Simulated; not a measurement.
**GaPHS+ (triplet): one geometry, many settings**

What do other methods and options give for GaPHS+ (triplet) at this geometry, and how long do they take?

Method: the settings change from run to run; program: unnamed code, Gaussian basis.

27 further runs of the same task are left out: 6 for a known fault of the program, 9 that didn't finish, 12 set aside as unsound or not needed.

### Step 1. The system

The geometry is a PBE0/def2-TZVP stationary point (not a proven minimum) of the parent state, kept for this charge and spin. No spin-orbit coupling is included. The filled d shell of Ga may be among the frozen orbitals whatever the setting's name suggests; the logs give the count.

4 atoms, charge 1, spin multiplicity 3.

Atoms are counted from 1 here; the program's logs count them from 0.

Bond lengths: Ga1–P2 2.458 Å, P2–S3 2.082 Å, S3–H4 1.347 Å. Angles: Ga1–P2–S3 86.7°, P2–S3–H4 99.6°.

### Step 2. HF/cc-pVDZ

in.yaml

```yaml
crystal:
  periodic: [false, false, false]
  atoms:
    - {symbol: Ga, position_ang: [0.000000, -0.181071, 1.254308]}
    - {symbol: P, position_ang: [0.000000, 1.130788, -0.824606]}
    - {symbol: S, position_ang: [0.000000, -0.690919, -1.833298]}
    - {symbol: H, position_ang: [0.000000, -0.243652, -3.103616]}
basis:
  gaussian: {orbitals: cc-pVDZ, fitting: {mean_field: def2-universal-jkfit}}
total_charge: 1
magnetization: {spin_polarized: false, initial_magnetization: 2}
hamiltonian: {xc: hf}
scf: {lower_state_search: light}
output: {forces: true, orbitals: {seedname: orbitals}}
```

Launch:

```bash
> dft run in.yaml --threads 1 --pin off --events-out ev --progress --plain --max-ram 2393MiB
```

Standard output:

```text
Functional definition: HF
  name "HF"
  cite "Fock, Z. Phys. 61, 126 (1930) doi:10.1007/BF01340294"
  parent pbe
  exchange = exact_x
  correlation = 0
540 factors; integrals over basis functions are off by at most 3.4e-1 eV
mean field evaluation 1: about -72430.0738 eV, gradient 1.7e1 eV
mean field evaluation 2: about -72431.2687 eV, gradient 8.4e0 eV
mean field evaluation 4: about -72431.6643 eV, gradient 9.6e-1 eV
mean field evaluation 8: about -72431.6823 eV, gradient 2.5e-5 eV
mean field evaluation 16: about -72431.1862 eV, gradient 5.1e0 eV
mean field -72431.68225223 eV, -2661.8152268117 hartree, gradient 2.5e-5 eV, S^2 2.000000; 2 other end points of the search recorded, 0 dependent functions left out
the calculation of the forces begins
reference -72431.68225223 eV, -2661.8152268117 hartree; 32, 30 occupied and 36, 38 virtual orbitals, 540 factors
Total energy: -72431.68225223 eV, -2661.8152268117 hartree
Atom 0 at     0.000000    -0.181071     1.254308 Å, force    -0.000000    -0.591975     1.320742 eV/Å
Atom 1 at     0.000000     1.130788    -0.824606 Å, force     0.000000     0.955902    -0.939671 eV/Å
Atom 2 at     0.000000    -0.690919    -1.833298 Å, force    -0.000000    -0.459684    -0.500038 eV/Å
Atom 3 at     0.000000    -0.243652    -3.103616 Å, force     0.000000     0.095757     0.118967 eV/Å
Dipole moment:    -0.000000     0.169511     0.281939 e Å
```

It took 2.8 s on 1 thread of Arm Neoverse V1, shared host.

### Step 3. BCCD(T)/cc-pVDZ

in.yaml

```yaml
crystal:
  periodic: [false, false, false]
  atoms:
    - {symbol: Ga, position_ang: [0.000000, -0.181071, 1.254308]}
    - {symbol: P, position_ang: [0.000000, 1.130788, -0.824606]}
    - {symbol: S, position_ang: [0.000000, -0.690919, -1.833298]}
    - {symbol: H, position_ang: [0.000000, -0.243652, -3.103616]}
basis:
  gaussian: {orbitals: cc-pVDZ, point_charges: [{charge: 0.50, position_ang: [4.757, -0.189, 0.559]}]}
total_charge: 1
magnetization: {spin_polarized: true, initial_magnetization: 2}
hamiltonian: {xc: {name: r2SCAN}}
correlation: {method: bccd_t, electrons: outside_noble_gas}
scf: {lower_state_search: off}
```

The command is unchanged.

Standard output (excerpt; [...] marks lines left out):

```text
Functional definition: r2SCAN
  name "r2SCAN"
  cite "Furness, Kaplan, Ning, Perdew & Sun, J. Phys. Chem. Lett. 11, 8208 (2020) doi:10.1021/acs.jpclett.0c02405"
  cite "Furness, Kaplan, Ning, Perdew & Sun, J. Phys. Chem. Lett. 11, 9248 (2020) doi:10.1021/acs.jpclett.0c03077"
  parent r2scan
[...]
754 factors; integrals over basis functions are off by at most 9.3e-4 eV
[...]
mean field -72506.46190117 eV, -2664.5633282231 hartree, gradient 3.1e-6 eV, S^2 2.013936; 0 other end points of the search recorded, 0 dependent functions left out
24 core orbitals not correlated: weight in the atoms' cores, before any rotation towards them, 0.998 or more for the frozen orbitals, at most 0.001 for the correlated occupied ones
reference -72429.74719731 eV, -2661.7441148553 hartree; 8, 6 occupied and 36, 38 virtual orbitals, 754 factors
second order -7.44470266 eV of doubles, -0.32266747 eV of singles
cycle   1  -8.14038309 eV  change   -3.8e-1 eV  update   8.9e-2
[...]
cycle  13  -8.48879069 eV  change   -1.3e-5 eV  update   1.0e-5
perturbative correction -0.32539524 eV, -0.0119580544 hartree
Total energy: -72438.56138324 eV, -2662.0680302136 hartree
Checks for a lower state left out: stability, starts, cluster_reference, orbital_swaps, neighbouring_geometries, increment
```

Wall time 8 s (1 thread of Arm Neoverse V1, shared host).

From the report: ⟨S²⟩ of the determinant 2.014 (pure triplet: 2.00); correlation -8.8142 eV; largest double amplitude 0.06.

### Step 4. CCSD on UHF/6-31G

in.yaml

```yaml
crystal:
  periodic: [false, false, false]
  atoms:
    - {symbol: Ga, position_ang: [0.000000, -0.181071, 1.254308]}
    - {symbol: P, position_ang: [0.000000, 1.130788, -0.824606]}
    - {symbol: S, position_ang: [0.000000, -0.690919, -1.833298]}
    - {symbol: H, position_ang: [0.000000, -0.243652, -3.103616]}
basis:
  gaussian: {orbitals: 6-31G, point_charges: [{charge: 1.00, position_ang: [3.759, 0.726, 0.951]}]}
total_charge: 1
magnetization: {spin_polarized: true, initial_magnetization: 2}
correlation: {method: ccsd, electrons: valence}
scf: {lower_state_search: off}
output: {forces: true}
```

Launched as before.

Standard output (excerpt; [...] marks lines left out):

```text
Functional definition: HF
  name "HF"
  cite "Fock, Z. Phys. 61, 126 (1930) doi:10.1007/BF01340294"
  parent pbe
[...]
569 factors; integrals over basis functions are off by at most 2.9e-4 eV
[...]
mean field -72417.35507359 eV, -2661.2887127080 hartree, gradient 2.9e-6 eV, S^2 2.054628; 0 other end points of the search recorded, 0 dependent functions left out
19 core orbitals not correlated: weight in the atoms' cores, before any rotation towards them, 1.000 or more for the frozen orbitals, at most 0.000 for the correlated occupied ones
reference -72417.35507359 eV, -2661.2887127080 hartree; 13, 11 occupied and 25, 27 virtual orbitals, 569 factors
second order -7.69631907 eV of doubles, -0.00000000 eV of singles
cycle   1  -7.63699230 eV  change    5.9e-2 eV  update   1.0e-1
[...]
cycle  17  -8.14668096 eV  change    9.3e-7 eV  update   7.3e-7
[...]
Total energy: -72425.50175454 eV, -2661.5880977112 hartree
Atom 0 at     0.000000    -0.181071     1.254308 Å, force    -0.569853    -0.780045     1.566679 eV/Å
Atom 1 at     0.000000     1.130788    -0.824606 Å, force    -0.031662     3.303259     0.501085 eV/Å
Atom 2 at     0.000000    -0.690919    -1.833298 Å, force     0.065298    -2.652813    -1.102277 eV/Å
Atom 3 at     0.000000    -0.243652    -3.103616 Å, force    -0.086689    -0.002248    -0.979603 eV/Å
Dipole moment:    -0.315937     0.059311     0.025187 e Å
Checks for a lower state left out: starts, cluster_reference, orbital_swaps, neighbouring_geometries, increment
```

Run time: 8 s. Hardware: 1 thread of Arm Neoverse V1, shared host.

From the report: ⟨S²⟩ of the determinant 2.055 (pure triplet: 2.00); correlation -8.1467 eV; T1 0.028; largest double amplitude 0.05.

### Step 5. BCCD(T)/cc-pVDZ

in.yaml

```yaml
crystal:
  periodic: [false, false, false]
  atoms:
    - {symbol: Ga, position_ang: [0.000000, -0.181071, 1.254308]}
    - {symbol: P, position_ang: [0.000000, 1.130788, -0.824606]}
    - {symbol: S, position_ang: [0.000000, -0.690919, -1.833298]}
    - {symbol: H, position_ang: [0.000000, -0.243652, -3.103616]}
basis:
  gaussian: {orbitals: cc-pVDZ}
total_charge: 1
magnetization: {spin_polarized: true, initial_magnetization: 2}
hamiltonian: {xc: {name: B3LYP}}
correlation: {method: bccd_t, electrons: outside_noble_gas}
```

The command is unchanged.

Standard output (excerpt; [...] marks lines left out):

```text
Functional definition: B3LYP
  name "B3LYP"
  cite "Stephens, Devlin, Chabalowski & Frisch, J. Phys. Chem. 98, 11623 (1994) doi:10.1021/j100096a001"
  cite "Becke, Phys. Rev. A 38, 3098 (1988) doi:10.1103/PhysRevA.38.3098"
  cite "Lee, Yang & Parr, Phys. Rev. B 37, 785 (1988) doi:10.1103/PhysRevB.37.785"
  cite "Vosko, Wilk & Nusair, Can. J. Phys. 58, 1200 (1980) doi:10.1139/p80-159"
[...]
754 factors; integrals over basis functions are off by at most 8.5e-4 eV
[...]
mean field -72512.07948488 eV, -2664.7697706165 hartree, gradient 1.4e-6 eV, S^2 2.009036; 2 other end points of the search recorded, 0 dependent functions left out
24 core orbitals not correlated: weight in the atoms' cores, before any rotation towards them, 0.998 or more for the frozen orbitals, at most 0.001 for the correlated occupied ones
reference -72431.19924952 eV, -2661.7974767897 hartree; 8, 6 occupied and 36, 38 virtual orbitals, 754 factors
second order -7.40627571 eV of doubles, -0.30455499 eV of singles
cycle   1  -8.11361591 eV  change   -4.1e-1 eV  update   8.8e-2
[...]
cycle  12  -8.45113907 eV  change    4.1e-6 eV  update   1.3e-5
perturbative correction -0.32184057 eV, -0.0118274228 hartree
Total energy: -72439.97222916 eV, -2662.1198778448 hartree
```

Run time: 11 s. Hardware: 1 thread of Arm Neoverse V1, shared host; peak memory 0.27 GiB.

From the report: ⟨S²⟩ of the determinant 2.009 (pure triplet: 2.00); correlation -8.7730 eV; largest double amplitude 0.06.

### Step 6. BCCD on ROHF/6-31G

Edit in.yaml of step 5 so:

```diff
@@ -8,6 +8,5 @@
 basis:
-  gaussian: {orbitals: cc-pVDZ}
+  gaussian: {orbitals: 6-31G}
 total_charge: 1
-magnetization: {spin_polarized: true, initial_magnetization: 2}
-hamiltonian: {xc: {name: B3LYP}}
-correlation: {method: bccd_t, electrons: outside_noble_gas}
+magnetization: {spin_polarized: false, initial_magnetization: 2}
+correlation: {method: bccd, electrons: outside_noble_gas}
```

Same command.

Standard output (excerpt; [...] marks lines left out):

```text
Functional definition: HF
  name "HF"
  cite "Fock, Z. Phys. 61, 126 (1930) doi:10.1007/BF01340294"
  parent pbe
[...]
566 factors; integrals over basis functions are off by at most 4.1e-4 eV
[...]
mean field -72420.50296990 eV, -2661.4043957639 hartree, gradient 2.6e-6 eV, S^2 2.000000; 6 other end points of the search recorded, 0 dependent functions left out
[...]
determinant -72420.50296990 eV, -2661.4043957639 hartree, with singles and doubles -72424.61321100 eV, -2661.5554443384 hartree
determinant -72418.08299174 eV, -2661.3154632067 hartree, with singles and doubles -72421.68389285 eV, -2661.4477938818 hartree
determinant -72417.63380463 eV, -2661.2989558849 hartree, with singles and doubles -72421.80264333 eV, -2661.4521578814 hartree
determinant -72417.58568200 eV, -2661.2971874108 hartree, with singles and doubles -72421.85123535 eV, -2661.4539436051 hartree
determinant -72417.08687071 eV, -2661.2788564342 hartree, with singles and doubles -72421.21046036 eV, -2661.4303955586 hartree
24 core orbitals not correlated: weight in the atoms' cores, before any rotation towards them, 0.994 or more for the frozen orbitals, at most 0.003 for the correlated occupied ones
reference -72420.50296990 eV, -2661.4043957639 hartree; 8, 6 occupied and 25, 27 virtual orbitals, 566 factors
second order -3.13535314 eV of doubles, -0.09361038 eV of singles
cycle   1  -4.10383582 eV  change    6.4e-3 eV  update   1.9e-2
[...]
cycle  10  -4.09236214 eV  change    2.3e-6 eV  update   1.6e-5
Total energy: -72424.59533204 eV, -2661.5547872988 hartree
```

It took 8 s on 1 thread of Arm Neoverse V1, shared host.

From the report: correlation -4.0924 eV; largest double amplitude 0.06.

### Step 7. HF/cc-pVDZ

Edit in.yaml of step 6 so:

```diff
@@ -8,5 +8,7 @@
 basis:
-  gaussian: {orbitals: 6-31G}
+  gaussian: {orbitals: cc-pVDZ}
 total_charge: 1
 magnetization: {spin_polarized: false, initial_magnetization: 2}
-correlation: {method: bccd, electrons: outside_noble_gas}
+hamiltonian: {xc: hf}
+scf: {lower_state_search: off}
+output: {forces: true, orbitals: {seedname: orbitals}}
```

Same command.

Standard output (excerpt; [...] marks lines left out):

```text
Functional definition: HF
  name "HF"
  cite "Fock, Z. Phys. 61, 126 (1930) doi:10.1007/BF01340294"
  parent pbe
[...]
754 factors; integrals over basis functions are off by at most 8.5e-4 eV
[...]
mean field -72431.68623877 eV, -2661.8153733146 hartree, gradient 2.5e-6 eV, S^2 2.000000; 0 other end points of the search recorded, 0 dependent functions left out
[...]
reference -72431.68623877 eV, -2661.8153733146 hartree; 32, 30 occupied and 36, 38 virtual orbitals, 754 factors
Total energy: -72431.68623877 eV, -2661.8153733146 hartree
Atom 0 at     0.000000    -0.181071     1.254308 Å, force    -0.000000    -0.591921     1.320222 eV/Å
Atom 1 at     0.000000     1.130788    -0.824606 Å, force     0.000000     0.955920    -0.939433 eV/Å
Atom 2 at     0.000000    -0.690919    -1.833298 Å, force     0.000000    -0.459585    -0.500280 eV/Å
Atom 3 at     0.000000    -0.243652    -3.103616 Å, force    -0.000000     0.095586     0.119491 eV/Å
Dipole moment:    -0.000000     0.169511     0.281968 e Å
Checks for a lower state left out: stability, starts, cluster_reference, orbital_swaps, neighbouring_geometries, increment
```

It took 1.8 s on 1 thread of Arm Neoverse V1, shared host.

### Step 8. BCCD(T) on UHF/STO-3G

in.yaml

```yaml
crystal:
  periodic: [false, false, false]
  atoms:
    - {symbol: Ga, position_ang: [0.000000, -0.181071, 1.254308]}
    - {symbol: P, position_ang: [0.000000, 1.130788, -0.824606]}
    - {symbol: S, position_ang: [0.000000, -0.690919, -1.833298]}
    - {symbol: H, position_ang: [0.000000, -0.243652, -3.103616]}
basis:
  gaussian: {orbitals: STO-3G}
total_charge: 1
magnetization: {spin_polarized: true, initial_magnetization: 2}
correlation: {method: bccd_t, electrons: valence, diis_vectors: 12}
scf: {omitted_lower_state_checks: [cluster_reference]}
```

Same command.

Standard output (excerpt; [...] marks lines left out):

```text
Functional definition: HF
  name "HF"
  cite "Fock, Z. Phys. 61, 126 (1930) doi:10.1007/BF01340294"
  parent pbe
[...]
380 factors; integrals over basis functions are off by at most 2.0e-5 eV
[...]
mean field -71605.60618731 eV, -2631.4574913606 hartree, gradient 2.6e-6 eV, S^2 2.650629; 23 other end points of the search recorded, 0 dependent functions left out
19 core orbitals not correlated: weight in the atoms' cores, before any rotation towards them, 0.999 or more for the frozen orbitals, at most 0.001 for the correlated occupied ones
reference -71605.60618731 eV, -2631.4574913606 hartree; 13, 11 occupied and 5, 7 virtual orbitals, 380 factors
second order -2.12949796 eV of doubles, -0.00000000 eV of singles
cycle   1  -2.68355259 eV  change   -5.5e-1 eV  update   1.1e-1
[...]
cycle  36  -3.51232998 eV  change    6.4e-6 eV  update   2.4e-5
perturbative correction -0.16151088 eV, -0.0059354155 hartree
Total energy: -71609.28002817 eV, -2631.5925025220 hartree
Checks for a lower state left out: cluster_reference
```

Wall time 17 s (1 thread of Arm Neoverse V1, shared host).

From the report: ⟨S²⟩ of the determinant 2.651 (pure triplet: 2.00); correlation -3.6738 eV; largest double amplitude 0.11. The determinant is far from a pure spin state, so its energy mixes those of several spin states (harmless only where they are near-degenerate, as at dissociation).

### Step 9. BCCD on ROHF/cc-pVDZ

in.yaml

```yaml
crystal:
  periodic: [false, false, false]
  atoms:
    - {symbol: Ga, position_ang: [0.000000, -0.181071, 1.254308]}
    - {symbol: P, position_ang: [0.000000, 1.130788, -0.824606]}
    - {symbol: S, position_ang: [0.000000, -0.690919, -1.833298]}
    - {symbol: H, position_ang: [0.000000, -0.243652, -3.103616]}
basis:
  gaussian: {orbitals: cc-pVDZ}
total_charge: 1
magnetization: {spin_polarized: false, initial_magnetization: 2}
correlation: {method: bccd, electrons: outside_noble_gas}
scf: {lower_state_search: off}
```

Launched as before.

Standard output (excerpt; [...] marks lines left out):

```text
Functional definition: HF
  name "HF"
  cite "Fock, Z. Phys. 61, 126 (1930) doi:10.1007/BF01340294"
  parent pbe
[...]
754 factors; integrals over basis functions are off by at most 8.5e-4 eV
[...]
mean field -72431.68623877 eV, -2661.8153733146 hartree, gradient 2.5e-6 eV, S^2 2.000000; 0 other end points of the search recorded, 0 dependent functions left out
24 core orbitals not correlated: weight in the atoms' cores, before any rotation towards them, 0.998 or more for the frozen orbitals, at most 0.001 for the correlated occupied ones
reference -72431.68623877 eV, -2661.8153733146 hartree; 8, 6 occupied and 36, 38 virtual orbitals, 754 factors
second order -7.03725456 eV of doubles, -0.13553081 eV of singles
cycle   1  -7.91392422 eV  change   -7.4e-1 eV  update   9.5e-2
[...]
cycle  13  -8.25314915 eV  change   -2.8e-6 eV  update   1.2e-5
Total energy: -72439.93938792 eV, -2662.1186709517 hartree
Checks for a lower state left out: stability, starts, cluster_reference, orbital_swaps, neighbouring_geometries, increment
```

It took 2.6 s on 1 thread of Arm Neoverse V1, shared host.

From the report: correlation -8.2531 eV; largest double amplitude 0.06.

### Step 10. CCSD(T) on ROHF/STO-3G

Edit in.yaml of step 9 so:

```diff
@@ -8,6 +8,6 @@
 basis:
-  gaussian: {orbitals: cc-pVDZ}
+  gaussian: {orbitals: STO-3G}
 total_charge: 1
 magnetization: {spin_polarized: false, initial_magnetization: 2}
-correlation: {method: bccd, electrons: outside_noble_gas}
-scf: {lower_state_search: off}
+correlation: {method: ccsd_t, electrons: valence}
+output: {forces: true}
```

The command is unchanged.

Standard output (excerpt; [...] marks lines left out):

```text
Functional definition: HF
  name "HF"
  cite "Fock, Z. Phys. 61, 126 (1930) doi:10.1007/BF01340294"
  parent pbe
[...]
380 factors; integrals over basis functions are off by at most 2.0e-5 eV
[...]
mean field -71605.46601595 eV, -2631.4523401579 hartree, gradient 9.2e-6 eV, S^2 2.000000; 18 other end points of the search recorded, 0 dependent functions left out
[...]
determinant -71605.46601595 eV, -2631.4523401579 hartree, with singles and doubles -71609.11669278 eV, -2631.5865000572 hartree
determinant -71605.44566519 eV, -2631.4515922813 hartree, with singles and doubles -71609.10938339 eV, -2631.5862314421 hartree
determinant -71604.97834131 eV, -2631.4344184455 hartree, with singles and doubles -71608.61204963 eV, -2631.5679547632 hartree
determinant -71603.53844844 eV, -2631.3815033585 hartree, with singles and doubles -71607.94312653 eV, -2631.5433722929 hartree
[...]
19 core orbitals not correlated: weight in the atoms' cores, before any rotation towards them, 0.999 or more for the frozen orbitals, at most 0.001 for the correlated occupied ones
reference -71605.46601595 eV, -2631.4523401579 hartree; 13, 11 occupied and 5, 7 virtual orbitals, 380 factors
second order -2.69775216 eV of doubles, -0.00768787 eV of singles
cycle   1  -3.67590269 eV  change   -1.7e-7 eV  update   9.1e-6
[...]
cycle  18  -3.67590896 eV  change    5.2e-9 eV  update   8.6e-9
perturbative correction -0.16630065 eV, -0.0061114363 hartree
[...]
Total energy: -71609.30822556 eV, -2631.5935387569 hartree
Atom 0 at     0.000000    -0.181071     1.254308 Å, force    -0.000000     0.463918    -0.177121 eV/Å
Atom 1 at     0.000000     1.130788    -0.824606 Å, force    -0.000000    -0.417566     0.477391 eV/Å
Atom 2 at     0.000000    -0.690919    -1.833298 Å, force    -0.000000    -0.564205     0.652207 eV/Å
Atom 3 at     0.000000    -0.243652    -3.103616 Å, force    -0.000000     0.517853    -0.952477 eV/Å
Dipole moment:     0.000000     0.322544    -0.810221 e Å
```

Wall time 30 s (1 thread of Arm Neoverse V1, shared host).

From the report: correlation -3.8422 eV; T1 0.048; largest double amplitude 0.11.

### Step 11. The runs in one table

Where basis and cores are those of an earlier UCCSDT(Q)/cc-pVDZ run (-72440.3283 eV), and the state is the same kind, the miss against it is given.

| level | correlated | functions | energy (eV) | from UCCSDT(Q) (meV) | time |
| --- | --- | --- | --- | --- | --- |
| HF/cc-pVDZ |  | 68 | -72431.6823 | 8646.1 | 2.8 s |
| BCCD(T)/cc-pVDZ (beside a point charge, on r2SCAN orbitals) | outside noble gas | 68 | -72438.5614 |  | 8 s |
| CCSD on UHF/6-31G (beside a point charge) | valence | 57 | -72425.5018 |  | 8 s |
| BCCD(T)/cc-pVDZ (on B3LYP orbitals) | outside noble gas | 68 | -72439.9722 | 356.1 | 11 s |
| BCCD on ROHF/6-31G | outside noble gas | 57 | -72424.5953 |  | 8 s |
| HF/cc-pVDZ |  | 68 | -72431.6862 | 8642.1 | 1.8 s |
| BCCD(T) on UHF/STO-3G | valence | 37 | -71609.2800 |  | 17 s |
| BCCD on ROHF/cc-pVDZ | outside noble gas | 68 | -72439.9394 | 389.0 | 2.6 s |
| CCSD(T) on ROHF/STO-3G | valence | 37 | -71609.3082 |  | 30 s |

### Step 12. What came out

| quantity | value |
| --- | --- |
| runs | 9 |
| quickest | HF/cc-pVDZ, 1.8 s |
| slowest | CCSD(T) on ROHF/STO-3G, 30 s |

Total energies in different bases, with other cores or another treatment of relativity can't be set against each other. CCSD(T) on ROHF/STO-3G took 17 times as long as HF/cc-pVDZ; the jobs differ in more than the method. Among the correlated runs with a miss given, it spans +356 to +389 meV. Hartree-Fock, CASSCF and CASCI lack dynamic correlation by design. Cores frozen from Kohn-Sham orbitals shift the total energy.
